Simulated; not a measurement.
**AsH5OSi: single points with varied inputs**

How do the results and run time of AsH5OSi respond when the settings are drawn wide?

Method: the settings change from run to run; program: unnamed code, Gaussian basis.

## Step 1: The geometry

An earlier PBE0-D4 in a triple-zeta def2 set relaxation fixed the geometry.

8 atoms, charge 0, spin multiplicity 1.

Atoms are counted from 1 here; the program's logs count them from 0.

Bond lengths: O1–Si2 1.651 Å, O1–H4 0.958 Å, Si2–As3 2.354 Å, Si2–H5 1.490 Å, Si2–H6 1.491 Å, As3–H7 1.525 Å, As3–H8 1.522 Å. Angles: Si2–O1–H4 117.7°, O1–Si2–As3 105.3°, O1–Si2–H5 110.6°, O1–Si2–H6 111.6°, As3–Si2–H5 113.5°, As3–Si2–H6 108.2°, H5–Si2–H6 107.6°, Si2–As3–H7 90.2°, Si2–As3–H8 92.4°, H7–As3–H8 92.1°.

## Step 2: CAM-B3LYP/def2-TZVP

This run has atoms shaken by 0.15 Å, the search for lower states set to off.

Input file in.yaml:

```yaml
crystal:
  periodic: [false, false, false]
  atoms:
    - {symbol: O, position_ang: [-1.598290, 0.469621, -0.365212]}
    - {symbol: Si, position_ang: [-0.069265, 0.482332, -0.266234]}
    - {symbol: As, position_ang: [0.760889, -1.173695, 1.434536]}
    - {symbol: H, position_ang: [-2.100012, 0.738308, -0.717446]}
    - {symbol: H, position_ang: [0.332743, 0.312819, -1.605825]}
    - {symbol: H, position_ang: [0.266692, 2.079981, 0.294664]}
    - {symbol: H, position_ang: [2.117324, -0.513236, 1.036075]}
    - {symbol: H, position_ang: [0.728926, -2.175388, 0.087424]}
basis:
  gaussian: {orbitals: def2-TZVP}
hamiltonian: {xc: {name: CAM-B3LYP}}
scf: {lower_state_search: off}
```

On the command line:

```bash
$ dft run in.yaml --threads 2 --pin off --events-out ev --progress --plain --max-ram 4352MiB
```

The log of the run:

```text
Functional definition: CAM-B3LYP
  name "CAM-B3LYP"
  cite "Yanai, Tew & Handy, Chem. Phys. Lett. 393, 51 (2004) doi:10.1016/j.cplett.2004.06.011"
  cite "Iikura, Tsuneda, Yanai & Hirao, J. Chem. Phys. 115, 3540 (2001) doi:10.1063/1.1383587"
  cite "Becke, Phys. Rev. A 38, 3098 (1988) doi:10.1103/PhysRevA.38.3098"
  cite "Lee, Yang & Parr, Phys. Rev. B 37, 785 (1988) doi:10.1103/PhysRevB.37.785"
  cite "Vosko, Wilk & Nusair, Can. J. Phys. 58, 1200 (1980) doi:10.1139/p80-159"
  parameter alpha = 0.19
  parameter beta = 0.46
  parameter omega = 0.33/bohr
  parameter ac = 0.81
  # Exact exchange under (alpha + beta erf(omega r))/r, Becke's under what is left of 1/r.
  exchange = (1 - alpha - beta)*b88_x + beta*b88_x_sr(omega) + alpha*exact_x + beta*exact_x_lr(omega)
  correlation = (1 - ac)*vwn5_c + ac*lyp_c
these checks for a lower state are left out or cut short: stability, starts, cluster_reference, orbital_swaps, neighbouring_geometries, increment
1041 factors; their error is unknown
267 factors; integrals over basis functions are off by at most 1.6e-5 eV
mean field evaluation 1: about -70840.7218 eV, gradient 6.5e1 eV
mean field evaluation 2: about -70837.0831 eV, gradient 7.9e1 eV
mean field evaluation 4: about -70846.6185 eV, gradient 9.2e-1 eV
mean field evaluation 8: about -70846.8347 eV, gradient 8.2e-2 eV
mean field evaluation 16: about -70846.8347 eV, gradient 2.3e-6 eV
mean field -70846.83469462 eV, -2603.5731533180 hartree, gradient 2.3e-6 eV, S^2 0.000000; 0 other end points of the search recorded, 0 dependent functions left out
reference -70846.83481739 eV, -2603.5731578297 hartree; 30, 30 occupied and 116, 116 virtual orbitals, 1041 factors
Total energy: -70846.83481739 eV, -2603.5731578297 hartree
Checks for a lower state left out: stability, starts, cluster_reference, orbital_swaps, neighbouring_geometries, increment
```

Wall time 1.6 s (2 threads of AMD EPYC 7B13, shared host); peak memory 0.36 GiB.

## Step 3: wB97M-V/6-31G

Options: relativity set to none, the search for lower states set to full.

Input file in.yaml:

```yaml
crystal:
  periodic: [false, false, false]
  atoms:
    - {symbol: O, position_ang: [-1.759433, 0.264681, -0.261301]}
    - {symbol: Si, position_ang: [-0.128929, 0.515478, -0.206141]}
    - {symbol: As, position_ang: [0.695207, -1.089875, 1.304890]}
    - {symbol: H, position_ang: [-2.266532, 0.768632, -0.899276]}
    - {symbol: H, position_ang: [0.463479, 0.409439, -1.568968]}
    - {symbol: H, position_ang: [0.201294, 1.868170, 0.326013]}
    - {symbol: H, position_ang: [2.122025, -0.632146, 1.023153]}
    - {symbol: H, position_ang: [0.765089, -2.161480, 0.225832]}
basis:
  gaussian: {orbitals: 6-31G}
hamiltonian: {xc: {name: wB97M-V}, pseudopotentials: {relativity: none}}
scf: {lower_state_search: full}
output: {forces: true}
```

Same command.

The log of the run, cut to the lines that bear on the results:

```text
Functional definition: wB97M-V
  name "wB97M-V"
  cite "Mardirossian & Head-Gordon, J. Chem. Phys. 144, 214110 (2016) doi:10.1063/1.4952647"
  cite "Becke, J. Chem. Phys. 107, 8554 (1997) doi:10.1063/1.475007"
  cite "Vydrov & Van Voorhis, J. Chem. Phys. 133, 244103 (2010) doi:10.1063/1.3521275"
  # Of w^i u^j: cxij and so on, Table III.
[...]
  gx(w, u) = 1 - cx + cx01*u + cx10*w
  gss(w, u) = css00 + css04*u^4 + css10*w + css20*w^2 + css43*w^4*u^3
  gos(w, u) = cos00 + cos10*w + (cos20 + cos21*u)*w^2 + (cos60 + cos61*u)*w^6
[...]
      + integral(e_c_pw_mod_opposite_spin*gos(b97_w_opposite, b97_u_opposite)) + vv10(b, c)
625 factors; integrals over basis functions are off by at most 3.3e-4 eV
227 factors; integrals over basis functions are off by at most 3.6e-6 eV
[...]
mean field -70830.74716640 eV, -2602.9819475603 hartree, gradient 1.9e-5 eV, S^2 0.000000; 0 other end points of the search recorded, 0 dependent functions left out
[...]
reference -70830.74720761 eV, -2602.9819490750 hartree; 30, 30 occupied and 31, 31 virtual orbitals, 625 factors
Total energy: -70830.74720761 eV, -2602.9819490750 hartree
Atom 0 at    -1.759433     0.264681    -0.261301 Å, force    -2.183996    -0.391481    -0.084175 eV/Å
Atom 1 at    -0.128929     0.515478    -0.206141 Å, force     2.499840     0.396751     0.353807 eV/Å
Atom 2 at     0.695207    -1.089875     1.304890 Å, force     0.046969    -0.116389     0.107680 eV/Å
Atom 3 at    -2.266532     0.768632    -0.899276 Å, force    -0.819337     0.133056    -0.277722 eV/Å
Atom 4 at     0.463479     0.409439    -1.568968 Å, force     0.151242    -0.037420    -0.216506 eV/Å
Atom 5 at     0.201294     1.868170     0.326013 Å, force     0.092326     0.207537     0.056856 eV/Å
Atom 6 at     2.122025    -0.632146     1.023153 Å, force     0.205750    -0.010522     0.069677 eV/Å
Atom 7 at     0.765089    -2.161480     0.225832 Å, force     0.007206    -0.181533    -0.009617 eV/Å
Dipole moment:     0.128868     0.272356    -0.436452 e Å
```

Run time: 4.5 s. Hardware: 2 threads of AMD EPYC 7B13, shared host.

Largest force 2.556 eV/Å, dipole 2.55 D.

## Step 4: RPBE/cc-pVDZ

Options: D3(BJ) dispersion, the search for lower states set to off.

Changes to in.yaml since step 3:

```diff
@@ -12,5 +12,5 @@
 basis:
-  gaussian: {orbitals: 6-31G}
-hamiltonian: {xc: {name: wB97M-V}, pseudopotentials: {relativity: none}}
-scf: {lower_state_search: full}
+  gaussian: {orbitals: cc-pVDZ}
+hamiltonian: {xc: {name: RPBE}, dispersion: d3bj}
+scf: {lower_state_search: off}
 output: {forces: true}
```

Launched as before.

The log of the run, cut to the lines that bear on the results:

```text
Functional definition: RPBE
  name "RPBE"
  cite "Hammer, Hansen & Nørskov, Phys. Rev. B 59, 7413 (1999) doi:10.1103/PhysRevB.59.7413"
  cite "Perdew, Burke & Ernzerhof, Phys. Rev. Lett. 77, 3865 (1996) doi:10.1103/PhysRevLett.77.3865"
[...]
1030 factors; their error is unknown
[...]
mean field -70843.40177841 eV, -2603.4469959740 hartree, gradient 2.4e-6 eV, S^2 0.000000; 0 other end points of the search recorded, 0 dependent functions left out
[...]
reference -70843.40181157 eV, -2603.4469971926 hartree; 30, 30 occupied and 54, 54 virtual orbitals, 1030 factors
Total energy: -70844.51069967 eV, -2603.4877480787 hartree
Atom 0 at    -1.759433     0.264681    -0.261301 Å, force    -1.411410    -0.808015     0.573774 eV/Å
Atom 1 at    -0.128929     0.515478    -0.206141 Å, force     1.354709     0.079957     0.061418 eV/Å
Atom 2 at     0.695207    -1.089875     1.304890 Å, force    -0.340765     0.040847     0.493497 eV/Å
Atom 3 at    -2.266532     0.768632    -0.899276 Å, force    -0.334141     0.443541    -0.532230 eV/Å
Atom 4 at     0.463479     0.409439    -1.568968 Å, force     0.239735    -0.037252    -0.394902 eV/Å
Atom 5 at     0.201294     1.868170     0.326013 Å, force     0.155440     0.385535     0.187931 eV/Å
Atom 6 at     2.122025    -0.632146     1.023153 Å, force     0.310444     0.118426    -0.107128 eV/Å
Atom 7 at     0.765089    -2.161480     0.225832 Å, force     0.025989    -0.223040    -0.282360 eV/Å
Dipole moment:    -0.060018     0.159841    -0.266536 e Å
Checks for a lower state left out: stability, starts, cluster_reference, orbital_swaps, neighbouring_geometries, increment
```

Run time: 0.75 s. Hardware: 2 threads of AMD EPYC 7B13, shared host.

Largest force 1.725 eV/Å, dipole 1.52 D.

## Step 5: CCSD/def2-TZVPD

Options: atoms shaken by 0.08 Å.

Input file in.yaml:

```yaml
crystal:
  periodic: [false, false, false]
  atoms:
    - {symbol: O, position_ang: [-1.836620, 0.322616, -0.231433]}
    - {symbol: Si, position_ang: [-0.176333, 0.409840, -0.251927]}
    - {symbol: As, position_ang: [0.729994, -1.163882, 1.360238]}
    - {symbol: H, position_ang: [-2.278531, 0.886041, -0.881883]}
    - {symbol: H, position_ang: [0.496944, 0.272279, -1.540087]}
    - {symbol: H, position_ang: [0.270356, 1.820044, 0.333297]}
    - {symbol: H, position_ang: [1.991966, -0.753529, 1.053664]}
    - {symbol: H, position_ang: [0.771825, -2.224549, 0.098064]}
basis:
  gaussian: {orbitals: def2-TZVPD}
hamiltonian: {xc: {name: HF}}
correlation: {method: ccsd}
```

The command is unchanged.

The log of the run, cut to the lines that bear on the results:

```text
Functional definition: HF
  name "HF"
  cite "Fock, Z. Phys. 61, 126 (1930) doi:10.1007/BF01340294"
  parent pbe
[...]
1235 factors; integrals over basis functions are off by at most 1.1e-3 eV
[...]
mean field -70776.12340882 eV, -2600.9745614947 hartree, gradient 2.3e-6 eV, S^2 0.000000; 0 other end points of the search recorded, 0 dependent functions left out
15 core orbitals not correlated: weight in the atoms' cores, before any rotation towards them, 1.000 or more for the frozen orbitals, at most 0.000 for the correlated occupied ones
reference -70776.12340882 eV, -2600.9745614947 hartree; 15, 15 occupied and 152, 152 virtual orbitals, 1235 factors
second order -17.24646561 eV of doubles, -0.00000000 eV of singles
cycle   1  -17.52180387 eV  change   -2.8e-1 eV  update   9.9e-2
[...]
cycle   9  -18.12153111 eV  change   -2.8e-5 eV  update   2.6e-5
Total energy: -70794.24493993 eV, -2601.6405154799 hartree
```

Wall time 20 s (2 threads of AMD EPYC 7B13, shared host); peak memory 1.8 GiB.

T1 0.012.

## Step 6: B97M-V/def2-TZVPP

Input file in.yaml:

```yaml
crystal:
  periodic: [false, false, false]
  atoms:
    - {symbol: O, position_ang: [-1.759433, 0.264681, -0.261301]}
    - {symbol: Si, position_ang: [-0.128929, 0.515478, -0.206141]}
    - {symbol: As, position_ang: [0.695207, -1.089875, 1.304890]}
    - {symbol: H, position_ang: [-2.266532, 0.768632, -0.899276]}
    - {symbol: H, position_ang: [0.463479, 0.409439, -1.568968]}
    - {symbol: H, position_ang: [0.201294, 1.868170, 0.326013]}
    - {symbol: H, position_ang: [2.122025, -0.632146, 1.023153]}
    - {symbol: H, position_ang: [0.765089, -2.161480, 0.225832]}
basis:
  gaussian: {orbitals: def2-TZVPP}
hamiltonian: {xc: {name: B97M-V}}
output: {forces: true}
```

The command is unchanged.

The log of the run, cut to the lines that bear on the results:

```text
Functional definition: B97M-V
  name "B97M-V"
  cite "Mardirossian & Head-Gordon, J. Chem. Phys. 142, 074111 (2015) doi:10.1063/1.4907719"
  cite "Becke, J. Chem. Phys. 107, 8554 (1997) doi:10.1063/1.475007"
  cite "Vydrov & Van Voorhis, J. Chem. Phys. 133, 244103 (2010) doi:10.1063/1.3521275"
  # Of w^i u^j: cxij and so on, Table III.
[...]
  gx(w, u) = cx00 + cx01*u + cx02*u^2 + (cx10 + cx11*u)*w
  gss(w, u) = css00 + css02*u^2 + css10*w + (css32*w^3 + css42*w^4)*u^2
  gos(w, u) = cos00 + cos01*u + cos03*u^3 + cos10*w + cos32*w^3*u^2
[...]
      + integral(e_c_pw_mod_opposite_spin*gos(b97_w_opposite, b97_u_opposite)) + vv10(b, c)
1107 factors; their error is unknown
[...]
mean field -70836.06283885 eV, -2603.1772949199 hartree, gradient 3.4e-5 eV, S^2 0.000000; 0 other end points of the search recorded, 0 dependent functions left out
[...]
reference -70836.06289579 eV, -2603.1772970122 hartree; 30, 30 occupied and 161, 161 virtual orbitals, 1107 factors
Total energy: -70836.06289579 eV, -2603.1772970122 hartree
Atom 0 at    -1.759433     0.264681    -0.261301 Å, force     0.067797     0.123164    -0.120656 eV/Å
Atom 1 at    -0.128929     0.515478    -0.206141 Å, force    -0.188605    -0.016088    -0.015276 eV/Å
Atom 2 at     0.695207    -1.089875     1.304890 Å, force     0.018373     0.014835    -0.062986 eV/Å
Atom 3 at    -2.266532     0.768632    -0.899276 Å, force     0.132084    -0.109909     0.144201 eV/Å
Atom 4 at     0.463479     0.409439    -1.568968 Å, force    -0.006421     0.025088     0.041737 eV/Å
Atom 5 at     0.201294     1.868170     0.326013 Å, force     0.005685    -0.032588    -0.030280 eV/Å
Atom 6 at     2.122025    -0.632146     1.023153 Å, force    -0.017837    -0.000734     0.020306 eV/Å
Atom 7 at     0.765089    -2.161480     0.225832 Å, force    -0.011075    -0.003768     0.022955 eV/Å
Dipole moment:    -0.067458     0.147776    -0.235242 e Å
```

Wall time 7.5 s (2 threads of AMD EPYC 7B13, shared host); peak memory 0.3 GiB.

Largest force 0.224 eV/Å, dipole 1.37 D.

(Part 1 of 2 ends here.)
